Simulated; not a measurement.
# Cu on a GaAs(100) slab cut from the F-43m phase: a probe moved over the surface at fixed height

A grid of calculations on Cu on a GaAs(100) slab cut from the F-43m phase (4 atoms of substrate and one adsorbate in a 1 × 1 cell), to see where the energy is lowest and how it rises around there.

Computed with an electronic-structure code (DFT PBE+D3(BJ), scalar-relativistic, plane waves, PAW, unless a step's input says otherwise).

2 further runs of the same task are left out: 2 set aside as unsound or not needed.

## Step 1: The structure to begin with

Symmetry: F-43m, No. 216, cubic system. The conventional cell has a = 5.676 Å, b = 5.676 Å, c = 5.676 Å, α = 90.00°, β = 90.00°, γ = 90.00°. Around Ga (site symmetry -43m) lie 4 As at 2.46 Å. As (site symmetry -43m) has 4 Ga at 2.46 Å as nearest neighbours.

As a file:

```cif
data_structure
_symmetry_space_group_name_H-M 'P 1'
_symmetry_Int_Tables_number 1
_cell_length_a 4.0137
_cell_length_b 4.0137
_cell_length_c 4.0137
_cell_angle_alpha 60.000
_cell_angle_beta 60.000
_cell_angle_gamma 60.000
_cell_volume 45.72
loop_
_atom_site_label
_atom_site_type_symbol
_atom_site_fract_x
_atom_site_fract_y
_atom_site_fract_z
_atom_site_occupancy
Ga1 Ga 0.00000 0.00000 0.00000 1
As1 As 0.75000 0.75000 0.75000 1
```

This cell was relaxed beforehand with the same method: volume 22.86 Å³/atom, gap on the mesh 0.43 eV.

## Step 2: Plan of the scan

Atoms count from 1 in the order of the input.

Cu is moved over the surface cell at a fixed height above a rigid substrate; the origin of the map has the adsorbate above Ga4; the height is held at 3.10 Å.

- position of Cu5 along the first surface vector, from above Ga4: 4 values from 0.00 to 0.75, periodic
- position of Cu5 along the second surface vector, from above Ga4: 4 values from 0.00 to 0.75, periodic

Nothing else is relaxed. Points are written as (first, second).

The two vectors of the plane (Å): (4.014, 0.000, 0.000); (0.000, 4.014, 0.000).

Of the runs on the grid, 8 are shown in the steps below; the others differ only in the two coordinates.

## Step 3: Point (0/4, 0/4) of the map's two axes

The cell repeats along c, and a dipole correction in the vacuum removes the field between the copies.

File input.yaml:

```yaml
crystal:
  lattice:
    - [4.0137031116, 0.0, 0.0]
    - [0.0, 4.0137031116, 0.0]
    - [0.0, 0.0, 21.7700524439]
  atoms:
    - { symbol: As, position: [0.0, 0.5, 0.1837386479] }
    - { symbol: Ga, position: [0.5, 0.5, 0.2489226132] }
    - { symbol: As, position: [0.5, 0.0, 0.3197960118] }
    - { symbol: Ga, position: [0.0, 0.0, 0.3844755297] }
    - { symbol: Cu, position: [0.0, 0.0, 0.5268729817], spin: 1.0 }
basis:
  ecutwfc: 420
kpoints:
  mp_grid: { grid: [7, 7, 1] }
hamiltonian:
  xc: pbe
  pseudopotentials: { kind: paw, paw: { folder: soft_1 } }
  dispersion: d3bj
scf:
  occupations: { method: gaussian, width: 0.05 }
output:
  forces: true
  eigenvalues: true
  populations: true
magnetization:
  spin_polarized: true
efield:
  axis: 3
  dipole_correction: true
  ramp_width: 0.04
```

Started as:

```sh
> dft run input.yaml --threads 1 --pin off --max-ram 3072MiB --backend cpu --events-out ev --progress --plain --runs-dir out
```

The log of the run (excerpt; [...] marks lines left out):

```text
Warning: RAYON_NUM_THREADS=1 ignored (pool sized by the plan → 1); use --threads N
[...]
Pseudopotentials: kind: paw
Pseudopotential: As, paw, valence charge 15, recommended cutoff 420 eV (normal), <dir>
Pseudopotential: Ga, paw, valence charge 13, recommended cutoff 420 eV (normal), <dir>
Pseudopotential: Cu, paw, valence charge 19, recommended cutoff 420 eV (normal), <dir>
Functional definition: PBE
[...]
Crystal: 5 atoms, lattice volume = 350.711 Å³
Basis set: ecut = 420 eV, 6849 PW (Γ), exchange–correlation on 54×54×300 points (8 copies of the dense FFT grid, shifted against one another)
Bands: 46, of which v1, the nominal top of the filled ones, is band 38 counted from 1 (37 counted from 0)
Symmetry: 4 space group operations
k-points: 16 of 49
[...]
Starting moments: Σ|m| = 1 μB on 1 of 5 sites
[...]
SCF iter   1: F=—  HF=-23902.622293 eV  |F-HF|=—  |Δ(HF+E_count)|=         —  Δρ=6.36e-2 (↑3.28e-2 ↓6.36e-2)  dr2=8.10e1  dr2_m=8.22e-1  M=1.565 μB ∫|m|=1.631 μB  β_m=1.00  ethr=3.10e-3  p=-0.000 e·Å  D=-2.79e-7 V/Å  ΔV_dip=0.00 eV  dr2_dipole=3.20e1  V_vac-E_F(+/−)=4.63/4.63 eV  [...]
spin=Collinear: LDOS preconditioning applied to the charge; magnetization (m = ρ↑ − ρ↓) channel mixes plain (no charge-response kernel on spin).
[...]
spin-set hold released at iteration 8 (site moments contracting): the magnetisation degrees of freedom join the quasi-Newton model from the next iteration; the mixer history was flushed
[...]
density mixer auto → msr1: a metal under ldos (density of states about μ 1.26 of a free-electron gas's, 50 screened modes)
[...]
WARN: the starting moments were not kept: the SCF closed with an absolute magnetisation of 2.2e-4 μB, where they sum to 1 μB in size (1 site). That is at most 0.1 of that sum. Measured as dr2_m measures the in/out step, that magnetisation stands 4.9e-9 eV from none, at or under the [...]
SCF converged after 24 iterations
Magnetization: -0.0002 μB (37.4999 up, 37.5001 down)
Absolute magnetization: 0.0002 μB (∫|ρ↑−ρ↓|, with the PAW one-centre terms)
Spin contamination: 0.0000 ħ² per cell (⟨S²⟩ above its minimum at these occupations)
Per-site moments (μB) at R_I (Å): [(-6.11795431653966e-5, 1.0138759744222607), (2.0974286682633983e-6, 1.0138759744222607), (-2.6217790891693027e-6, 1.0112673351387735), (-1.975497524758219e-6, 1.0112673351387735), (-3.008733715560733e-5, 1.2787499991410642)]
Free energy (F): -23901.104486 eV
[...]
E sigma→0 (E₀):  -23901.102606 eV
Entropy (-TS):   -0.003761 eV (-0.752 meV/atom)
Fermi energy:    -1.007739 eV
Dipole field:    D = 0.063042 V/Å  (p = 0.122184 e·Å, saw-weighted, corrected)
Work function:   Φ+ = 4.3569 eV   Φ− = 5.7293 eV
Levels:          The Fermi level and band energies are counted from a zero that moves with the ramp; work functions are not
[...]
--- Forces (eV/Å), atoms counted from 1 ---
  atom   1  As     0.00000000     0.00000000     0.17447382
  atom   2  Ga     0.00000000     0.00000000    -0.10254919
  atom   3  As     0.00000000     0.00000000     0.02223845
  atom   4  Ga     0.00000000     0.00000000     1.04002082
  atom   5  Cu     0.00000000     0.00000000    -1.13418227
[...]
--- Band table (eV; the first three rows and the last of 32) ---
[...]
--- Löwdin populations: 5 sites ---
  site symbol       q [e]    m [muB]
     0     As     15.0029    -0.0002
     1     Ga     12.9748     0.0000
     2     As     15.0256    -0.0000
     3     Ga     12.9684    -0.0000
     4     Cu     18.9152    -0.0000
  spilling = 0.001510 (of n_electrons = 75.000000)
```

Wall time 2.7 min (1 thread of AMD EPYC 7R43 (Zen 3), shared host); peak memory 0.78 GiB.

From the log: work function 4.36 eV (top face), 5.73 eV (bottom face); dipole along +c 0.122 e·Å per cell.

## Step 4: Point (0/4, 2/4) of the map's two axes

Edit input.yaml of step 3 so:

```diff
@@ -10,3 +10,3 @@
     - { symbol: Ga, position: [0.0, 0.0, 0.3844755297] }
-    - { symbol: Cu, position: [0.0, 0.0, 0.5268729817], spin: 1.0 }
+    - { symbol: Cu, position: [0.0, 0.5, 0.5268729817], spin: 1.0 }
 basis:
```

Started as:

```sh
> dft run input.yaml --threads 1 --pin off --max-ram 3072MiB --backend cpu --events-out ev --progress --plain --runs-dir out
```

The log of the run (excerpt; [...] marks lines left out):

```text
Warning: RAYON_NUM_THREADS=1 ignored (pool sized by the plan → 1); use --threads N
[...]
[... 5 set-up lines as earlier in the session ...]
[...]
Crystal: 5 atoms, lattice volume = 350.711 Å³
Basis set: ecut = 420 eV, 6849 PW (Γ), exchange–correlation on 54×54×300 points (8 copies of the dense FFT grid, shifted against one another)
Bands: 46, of which v1, the nominal top of the filled ones, is band 38 counted from 1 (37 counted from 0)
[... 1 set-up line as earlier in the session ...]
k-points: 16 of 49
[...]
Starting moments: Σ|m| = 1 μB on 1 of 5 sites
[...]
Free energy (F): -23900.815945 eV
[...]
E sigma→0 (E₀):  -23900.812875 eV
Entropy (-TS):   -0.006140 eV (-1.228 meV/atom)
Fermi energy:    -0.996064 eV
Dipole field:    D = 0.055104 V/Å  (p = 0.106799 e·Å, saw-weighted, corrected)
Work function:   Φ+ = 4.4682 eV   Φ− = 5.6678 eV
Levels:          The Fermi level and band energies are counted from a zero that moves with the ramp; work functions are not
[...]
--- Forces (eV/Å), atoms counted from 1 ---
  atom   1  As     0.00000000     0.00000000     0.22223128
  atom   2  Ga     0.00000000     0.00000000    -0.09610230
  atom   3  As     0.00000000     0.00000000     0.06857245
  atom   4  Ga     0.00000000     0.00000000     0.75183424
  atom   5  Cu     0.00000000     0.00000000    -0.94653649
[...]
--- Band table (eV; the first three rows and the last of 32) ---
[...]
--- Löwdin populations: 5 sites ---
  site symbol       q [e]    m [muB]
     0     As     15.0053     0.0214
     1     Ga     12.9769    -0.0004
     2     As     15.0115     0.0022
     3     Ga     12.9738     0.0113
     4     Cu     18.9175     0.0066
  spilling = 0.001535 (of n_electrons = 75.000000)
```

Wall time 2.7 min (1 thread of AMD EPYC 7R43 (Zen 3), shared host); peak memory 0.77 GiB.

This gives work function 4.47 eV (top face), 5.67 eV (bottom face); dipole along +c 0.107 e·Å per cell.

## Step 5: The run at (2/4, 0/4) of the map's two axes

Edit input.yaml of step 4 so:

```diff
@@ -10,3 +10,3 @@
     - { symbol: Ga, position: [0.0, 0.0, 0.3844755297] }
-    - { symbol: Cu, position: [0.0, 0.5, 0.5268729817], spin: 1.0 }
+    - { symbol: Cu, position: [0.5, 0.0, 0.5268729817], spin: 1.0 }
 basis:
```

Started as:

```sh
> dft run input.yaml --threads 1 --pin off --max-ram 3072MiB --backend cpu --events-out ev --progress --plain --runs-dir out
```

The log of the run (excerpt; [...] marks lines left out):

```text
Warning: RAYON_NUM_THREADS=1 ignored (pool sized by the plan → 1); use --threads N
[...]
[... 5 set-up lines as earlier in the session ...]
[...]
Crystal: 5 atoms, lattice volume = 350.711 Å³
Basis set: ecut = 420 eV, 6849 PW (Γ), exchange–correlation on 54×54×300 points (8 copies of the dense FFT grid, shifted against one another)
Bands: 46, of which v1, the nominal top of the filled ones, is band 38 counted from 1 (37 counted from 0)
[... 1 set-up line as earlier in the session ...]
k-points: 16 of 49
[...]
Starting moments: Σ|m| = 1 μB on 1 of 5 sites
[...]
WARN: the starting moments were not kept: the SCF closed with an absolute magnetisation of 2.4e-5 μB, where they sum to 1 μB in size (1 site). That is at most 0.1 of that sum. Measured as dr2_m measures the in/out step, that magnetisation stands 5.6e-11 eV from none, at or under the [...]
Free energy (F): -23900.689590 eV
[...]
E sigma→0 (E₀):  -23900.687404 eV
Entropy (-TS):   -0.004373 eV (-0.875 meV/atom)
Fermi energy:    -0.961554 eV
Dipole field:    D = 0.050271 V/Å  (p = 0.097434 e·Å, saw-weighted, corrected)
Work function:   Φ+ = 4.5177 eV   Φ− = 5.6121 eV
Levels:          The Fermi level and band energies are counted from a zero that moves with the ramp; work functions are not
[...]
--- Forces (eV/Å), atoms counted from 1 ---
  atom   1  As     0.00000000     0.00000000     0.22890072
  atom   2  Ga     0.00000000     0.00000000    -0.11931348
  atom   3  As     0.00000000     0.00000000    -0.11916947
  atom   4  Ga     0.00000000     0.00000000     0.78338647
  atom   5  Cu     0.00000000     0.00000000    -0.77380363
[...]
--- Band table (eV; the first three rows and the last of 32) ---
[...]
--- Löwdin populations: 5 sites ---
  site symbol       q [e]    m [muB]
     0     As     15.0024     0.0000
     1     Ga     12.9769     0.0000
     2     As     15.0103     0.0000
     3     Ga     13.0004     0.0000
     4     Cu     18.8948    -0.0000
  spilling = 0.001537 (of n_electrons = 75.000000)
```

Run time: 2.6 min. Hardware: 1 thread of AMD EPYC 7R43 (Zen 3), shared host; peak memory 0.78 GiB.

This gives work function 4.52 eV (top face), 5.61 eV (bottom face); dipole along +c 0.097 e·Å per cell.

## Step 6: Grid point (2/4, 2/4) of the map's two axes

Edit input.yaml of step 5 so:

```diff
@@ -10,3 +10,3 @@
     - { symbol: Ga, position: [0.0, 0.0, 0.3844755297] }
-    - { symbol: Cu, position: [0.5, 0.0, 0.5268729817], spin: 1.0 }
+    - { symbol: Cu, position: [0.5, 0.5, 0.5268729817], spin: 1.0 }
 basis:
```

Started as:

```sh
> dft run input.yaml --threads 1 --pin off --max-ram 3072MiB --backend cpu --events-out ev --progress --plain --runs-dir out
```

The log of the run (excerpt; [...] marks lines left out):

```text
[...]
SCF converged after 26 iterations
Magnetization: 0.1636 μB (37.5818 up, 37.4182 down)
Absolute magnetization: 0.1903 μB (∫|ρ↑−ρ↓|, with the PAW one-centre terms)
Spin contamination: 0.0019 ħ² per cell (⟨S²⟩ above its minimum at these occupations)
Per-site moments (μB) at R_I (Å): [(0.02581156546445559, 1.0138759744222607), (0.0005100636221083264, 1.0138759744222607), (0.015614977985694075, 1.0112673351387735), (0.022420907280446337, 1.0112673351387735), (-0.003912876465029963, 1.655652533535)]
Free energy (F): -23900.530678 eV
[...]
E sigma→0 (E₀):  -23900.528487 eV
Entropy (-TS):   -0.004381 eV (-0.876 meV/atom)
Fermi energy:    -0.943953 eV
Dipole field:    D = 0.048254 V/Å  (p = 0.093524 e·Å, saw-weighted, corrected)
Work function:   Φ+ = 4.5378 eV   Φ− = 5.5883 eV
Levels:          The Fermi level and band energies are counted from a zero that moves with the ramp; work functions are not
[...]
--- Forces (eV/Å), atoms counted from 1 ---
  atom   1  As     0.00000000     0.00000000     0.25967032
  atom   2  Ga     0.00000000     0.00000000    -0.12851626
  atom   3  As     0.00000000     0.00000000    -0.04294686
  atom   4  Ga     0.00000000     0.00000000     0.50670675
  atom   5  Cu     0.00000000     0.00000000    -0.59490808
[...]
--- Band table (eV; the first three rows and the last of 32) ---
[...]
--- Löwdin populations: 5 sites ---
  site symbol       q [e]    m [muB]
     0     As     15.0034     0.0641
     1     Ga     12.9794     0.0024
     2     As     15.0068     0.0258
     3     Ga     12.9816     0.0809
     4     Cu     18.9136    -0.0102
  spilling = 0.001535 (of n_electrons = 75.000000)
```

Run time: 2.5 min. Hardware: 1 thread of AMD EPYC 7R43 (Zen 3), shared host; peak memory 0.79 GiB.

This gives work function 4.54 eV (top face), 5.59 eV (bottom face); dipole along +c 0.094 e·Å per cell.

(Part 1 of 2 ends here.)
